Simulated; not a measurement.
**Molecular dynamics of Na2Zn2O3**

Input:

```yaml
accuracy: low
crystal:
  lattice:
    - [6.218749, 0.0, 0.0]
    - [0.0, 6.218749, 0.0]
    - [0.0, 0.0, 9.436605]
  atoms:
    - { symbol: Na, position: [0.74591587, 0.57904334, 0.63072245] }
    - { symbol: Na, position: [0.96939425, 0.27281659, 0.40872727] }
    - { symbol: Na, position: [0.44090138, 0.20603969, 0.81978926] }
    - { symbol: Na, position: [0.23461534, 0.44538553, 0.1788352] }
    - { symbol: Na, position: [0.01963903, 0.80872549, 0.8821953] }
    - { symbol: Na, position: [0.76228546, 0.01472581, 0.15299719] }
    - { symbol: Na, position: [0.54751344, 0.78513043, 0.34620782] }
    - { symbol: Na, position: [0.26701735, 0.99025702, 0.62601943] }
    - { symbol: Zn, position: [0.24917536, 0.45333789, 0.63418554] }
    - { symbol: Zn, position: [0.05674402, 0.74049409, 0.37212292] }
    - { symbol: Zn, position: [0.44967115, 0.2526405, 0.40529713] }
    - { symbol: Zn, position: [0.773768, 0.04428452, 0.60914116] }
    - { symbol: Zn, position: [0.24046571, 0.96973956, 0.1479763] }
    - { symbol: Zn, position: [0.54550342, 0.74619493, 0.89259276] }
    - { symbol: Zn, position: [0.95850629, 0.22639682, 0.85228318] }
    - { symbol: Zn, position: [0.73732516, 0.54867576, 0.09192279] }
    - { symbol: O, position: [0.37446615, 0.70805851, 0.74041015] }
    - { symbol: O, position: [0.23271033, 0.4903973, 0.39528645] }
    - { symbol: O, position: [0.45724101, 0.7524119, 0.09834399] }
    - { symbol: O, position: [0.77468946, 0.47194316, 0.90261525] }
    - { symbol: O, position: [0.63757237, 0.32044689, 0.24284648] }
    - { symbol: O, position: [0.94126651, 0.73811485, 0.17051337] }
    - { symbol: O, position: [0.82442394, 0.84182551, 0.47389548] }
    - { symbol: O, position: [0.51612518, 0.26882336, 0.59669542] }
    - { symbol: O, position: [0.0398393, 0.24978351, 0.64703858] }
    - { symbol: O, position: [0.25655833, -0.00521484, 0.36076029] }
    - { symbol: O, position: [0.74102837, 0.96838892, 0.80134464] }
    - { symbol: O, position: [0.1767522, 0.12279524, -0.01768738] }
basis:
  ecutwfc: 420.0
kpoints:
  mp_grid: { grid: [2, 2, 1] }
hamiltonian:
  xc: lda
scf:
  occupations: { method: fermi_dirac, width: 0.05 }
  lower_state_search: "off"
md:
  timestep: 1
  n_steps: 350
  ensemble: nve
  temperature: 1440.0
  initial_velocities: maxwell_boltzmann
  seed: 792764
```

Launched with:

```bash
$ dft run input.yaml --threads 2 --pin off --max-ram 5120MiB --backend cpu --events-out ev --progress --plain --runs-dir out
```

It goes on from the last frame of an earlier run, with new velocities.

Output, in part (step lines):

```
md step     0: t =     0.00 fs  T =  1440.0 K  F+E_penalty+E_count = -44372.77503963 eV  E_kin = 5.025629 eV  conserved = -44367.74941087 eV  (10 SCF iters)
md step     1: t =     1.00 fs  T =  1453.0 K  F+E_penalty+E_count = -44372.82044904 eV  E_kin = 5.070911 eV  conserved = -44367.74953792 eV  (9 SCF iters)
md step     2: t =     2.00 fs  T =  1460.4 K  F+E_penalty+E_count = -44372.84639311 eV  E_kin = 5.096794 eV  conserved = -44367.74959945 eV  (9 SCF iters)
md step     3: t =     3.00 fs  T =  1462.0 K  F+E_penalty+E_count = -44372.85192301 eV  E_kin = 5.102333 eV  conserved = -44367.74959040 eV  (9 SCF iters)
md step     4: t =     4.00 fs  T =  1457.8 K  F+E_penalty+E_count = -44372.83719974 eV  E_kin = 5.087691 eV  conserved = -44367.74950917 eV  (9 SCF iters)
md step     5: t =     5.00 fs  T =  1448.2 K  F+E_penalty+E_count = -44372.80351497 eV  E_kin = 5.054158 eV  conserved = -44367.74935715 eV  (4 SCF iters)
md step     6: t =     6.00 fs  T =  1433.8 K  F+E_penalty+E_count = -44372.75324755 eV  E_kin = 5.004105 eV  conserved = -44367.74914212 eV  (3 SCF iters)
md step     7: t =     7.00 fs  T =  1415.7 K  F+E_penalty+E_count = -44372.68974797 eV  E_kin = 4.940870 eV  conserved = -44367.74887795 eV  (4 SCF iters)
[... lines left out ...]
md step   350: t =   350.00 fs  T =  1284.4 K  F+E_penalty+E_count = -44372.23013754 eV  E_kin = 4.482414 eV  conserved = -44367.74772329 eV  (9 SCF iters)
```

The steps, from the saved trajectory:

```csv
time (fs),T (K),potential energy less start (eV),conserved less start (meV/atom)
0,1440,0.000,0.00
11,1331,0.383,0.06
22,1343,0.338,0.02
33,1236,0.713,0.03
44,959,1.681,0.07
55,1022,1.460,0.03
66,1126,1.098,0.05
77,1251,0.662,0.05
88,1364,0.265,0.02
99,1307,0.466,0.07
110,1351,0.312,0.02
121,1213,0.795,0.06
132,1219,0.772,0.04
143,1216,0.782,0.05
154,1238,0.706,0.03
165,1208,0.813,0.07
176,1249,0.666,0.02
187,1063,1.318,0.06
198,1006,1.515,0.05
209,1037,1.408,0.06
220,1192,0.867,0.02
231,1106,1.168,0.08
242,1262,0.621,0.02
253,1164,0.963,0.06
264,1157,0.989,0.04
275,1117,1.129,0.05
286,992,1.565,0.05
297,880,1.956,0.06
308,838,2.103,0.07
319,1041,1.393,0.03
330,1162,0.973,0.07
341,1405,0.124,0.00
```

The run went to its last step. The conserved energy stayed within 0.087 meV per atom of its start (net change 0.06 meV per atom), so the integration is sound. A run of 0.35 ps of so small a system gives no equilibrium averages. Limits of this set-up: coarse k mesh, low accuracy level.

Mean squared displacements from the first frame to the last, about the centre of mass: Na 0.50 Å², Zn 0.14 Å², O 0.23 Å².

Last frame:

```xyz
28
Lattice="6.2187 0.0000 0.0000 0.0000 6.2187 0.0000 0.0000 0.0000 9.4366" Properties=species:S:1:pos:R:3
Na 4.282 3.632 6.293
Na 5.881 1.529 3.133
Na 2.923 1.575 7.700
Na 1.642 3.110 1.490
Na 0.315 4.340 8.429
Na 3.479 0.577 0.872
Na 3.529 4.657 3.371
Na 1.847 5.835 5.903
Zn 1.695 2.605 5.859
Zn 0.643 4.764 3.596
Zn 2.830 1.574 3.522
Zn 5.192 0.310 5.856
Zn 1.067 5.812 1.162
Zn 3.432 4.732 8.419
Zn 5.925 1.417 8.331
Zn 4.309 3.709 1.175
O 2.163 3.915 6.984
O 1.861 3.228 3.952
O 2.810 4.690 0.738
O 4.748 2.940 8.705
O 3.915 1.974 2.155
O 5.907 4.652 1.779
O 5.603 4.770 4.896
O 3.525 1.166 5.380
O 0.346 1.413 6.472
O 1.423 0.206 2.905
O 4.417 6.306 7.917
O 1.105 1.312 0.103
```

Time of the run: 22 min on 2 threads of Arm Neoverse V2, on a shared host, peak memory 1 GiB.
